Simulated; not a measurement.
# FH₂SSb: a few dozen steps of dynamics

What does FH₂SSb do in its first 25 fs at constant energy, with the temperature set to 500 K?

Program: an electronic-structure code, Gaussian basis. Level of theory: r2SCAN/def2-SVP with D3(BJ) with three-body dispersion. These are calculated values, not measurements.

1 further run of the same task is left out (for a known fault of the program).

## Step 1: The geometry

The geometry comes from an earlier relaxation with PBE0-D4 in a triple-zeta def2 set; it is a stationary point. Sb takes the def2 core potential; no spin-orbit term is included.

SMILES `[F][SbH][SH]`, 5 atoms, charge 0, spin multiplicity 1.

Atoms are counted from 1 here; the program's logs count them from 0.

Bond lengths: F1–Sb2 1.921 Å, Sb2–S3 2.405 Å, Sb2–H4 1.717 Å, S3–H5 1.342 Å. Angles: F1–Sb2–S3 99.0°, F1–Sb2–H4 92.0°, S3–Sb2–H4 93.6°, Sb2–S3–H5 95.7°.

Coordinates:

```xyz
5

F    -1.2945   -0.9843    1.0908
Sb   -0.5160   -0.8436   -0.6600
S     1.6834   -0.0990   -0.0337
H    -1.1152    0.7523   -0.8626
H     1.2920    1.1008    0.4241
```

## Step 2: Dynamics

in.yaml

```yaml
crystal:
  periodic: [false, false, false]
  atoms:
    - {symbol: F, position_ang: [-1.294502, -0.984251, 1.090803]}
    - {symbol: Sb, position_ang: [-0.516014, -0.843615, -0.659996]}
    - {symbol: S, position_ang: [1.683437, -0.098955, -0.033654]}
    - {symbol: H, position_ang: [-1.115169, 0.752304, -0.862632]}
    - {symbol: H, position_ang: [1.292048, 1.100817, 0.424079]}
basis:
  gaussian: {orbitals: def2-SVP}
hamiltonian: {xc: {name: r2SCAN}, dispersion: d3bjatm}
md: {timestep: 0.5 fs, n_steps: 50, ensemble: nve, temperature: 500, initial_velocities: maxwell_boltzmann, seed: 778}
```

Command:

```
> dft run in.yaml --threads 2 --pin off --events-out ev --progress --plain --max-ram 4352MiB
```

Log (excerpt; [...] marks lines left out):

```text
Functional definition: r2SCAN
  name "r2SCAN"
  cite "Furness, Kaplan, Ning, Perdew & Sun, J. Phys. Chem. Lett. 11, 8208 (2020) doi:10.1021/acs.jpclett.0c02405"
  cite "Furness, Kaplan, Ning, Perdew & Sun, J. Phys. Chem. Lett. 11, 9248 (2020) doi:10.1021/acs.jpclett.0c03077"
  parent r2scan
[...]
785 factors; their error is unknown
[...]
mean field -20118.31044309 eV, -739.3342721031 hartree, gradient 4.7e-5 eV, S^2 0.000000; 0 other end points of the search recorded, 0 dependent functions left out
[...]
reference -20118.31045085 eV, -739.3342723881 hartree; 25, 25 occupied and 43, 43 virtual orbitals, 785 factors
md step     0: t =     0.00 fs  T =   500.0 K  F+E_penalty+E_count = -20118.33857471 eV  E_kin = 0.193890 eV  conserved = -20118.14468471 eV  (26 SCF iters)
[...]
md step    12: t =     6.00 fs  T =   336.6 K  F+E_penalty+E_count = -20118.27513885 eV  E_kin = 0.130517 eV  conserved = -20118.14462203 eV  (31 SCF iters)
[...]
md step    24: t =    12.00 fs  T =   181.9 K  F+E_penalty+E_count = -20118.21513574 eV  E_kin = 0.070543 eV  conserved = -20118.14459290 eV  (31 SCF iters)
[...]
md step    36: t =    18.00 fs  T =   271.4 K  F+E_penalty+E_count = -20118.24987734 eV  E_kin = 0.105243 eV  conserved = -20118.14463452 eV  (27 SCF iters)
[...]
md step    48: t =    24.00 fs  T =   383.4 K  F+E_penalty+E_count = -20118.29332307 eV  E_kin = 0.148656 eV  conserved = -20118.14466752 eV  (29 SCF iters)
[...]
md step    49: t =    24.50 fs  T =   380.7 K  F+E_penalty+E_count = -20118.29229169 eV  E_kin = 0.147635 eV  conserved = -20118.14465718 eV  (31 SCF iters)
[...]
md step    50: t =    25.00 fs  T =   377.6 K  F+E_penalty+E_count = -20118.29106868 eV  E_kin = 0.146415 eV  conserved = -20118.14465394 eV  (28 SCF iters)
Total energy: -20118.29107647 eV, -739.3335603929 hartree
Atom 0 at    -1.285622    -0.993977     1.148197 Å, force     0.106364     0.059513    -0.638923 eV/Å
Atom 1 at    -0.539077    -0.850858    -0.678170 Å, force     0.491737     0.649919     0.886921 eV/Å
Atom 2 at     1.758565    -0.071870     0.011802 Å, force    -0.476029    -0.566753    -0.352367 eV/Å
Atom 3 at    -1.002633     0.832963    -0.889830 Å, force    -0.006489    -0.409984     0.039651 eV/Å
Atom 4 at     1.408538     1.216922     0.119099 Å, force    -0.115582     0.267304     0.064718 eV/Å
Dipole moment:    -0.133023     0.106352    -0.562750 e Å
```

Run time: 87 s. Hardware: 2 threads of Arm Neoverse V2, shared host.

## Step 3: Frames and traces

Every 4 steps, with energies from the start:

| time (fs) | T (K) | potential (meV) | conserved (meV) | Sb2–S3 (Å) |
| --- | --- | --- | --- | --- |
| 0.0 | 500 | 0.0 | 0.00 | 2.405 |
| 2.0 | 484 | 6.2 | -0.03 | 2.416 |
| 4.0 | 424 | 29.3 | -0.02 | 2.427 |
| 6.0 | 337 | 63.4 | 0.06 | 2.438 |
| 8.0 | 266 | 90.7 | 0.07 | 2.449 |
| 10.0 | 218 | 109.3 | 0.04 | 2.460 |
| 12.0 | 182 | 123.4 | 0.09 | 2.471 |
| 14.0 | 181 | 123.6 | 0.09 | 2.481 |
| 16.0 | 217 | 109.7 | 0.06 | 2.491 |
| 18.0 | 271 | 88.7 | 0.05 | 2.499 |
| 20.0 | 335 | 63.8 | 0.00 | 2.507 |
| 22.0 | 379 | 46.8 | -0.03 | 2.514 |
| 24.0 | 383 | 45.3 | 0.02 | 2.520 |

Positions (Å) and forces (eV/Å) at 25.0 fs:

```xyz
5

F    -1.286   -0.994    1.148    0.106    0.060   -0.639
Sb   -0.539   -0.851   -0.678    0.492    0.650    0.887
S     1.759   -0.072    0.012   -0.476   -0.567   -0.352
H    -1.003    0.833   -0.890   -0.006   -0.410    0.040
H     1.409    1.217    0.119   -0.116    0.267    0.065
```

## Step 4: Summary of results

| quantity | value |
| --- | --- |
| length | 50 steps of 0.5 fs |
| temperature, first and last frame | 500, 378 K |
| temperature, second half | mean 289 K, from 176 to 385 K |
| swing of the potential | 126 meV |
| largest change of the conserved energy | 0.10 meV |
| range of Sb2–S3 | 2.405 to 2.522 Å |

In words: The temperature starts at 500 K and ranges from 176 to 500 K; in so small a system it swings widely. The conserved energy moves by 0.10 meV, 0.1 % of the potential's swing, so the step is short enough for this stretch. Sb2–S3 swings most, by 0.12 Å; no bond breaks. A run of 25 fs gives no averages.
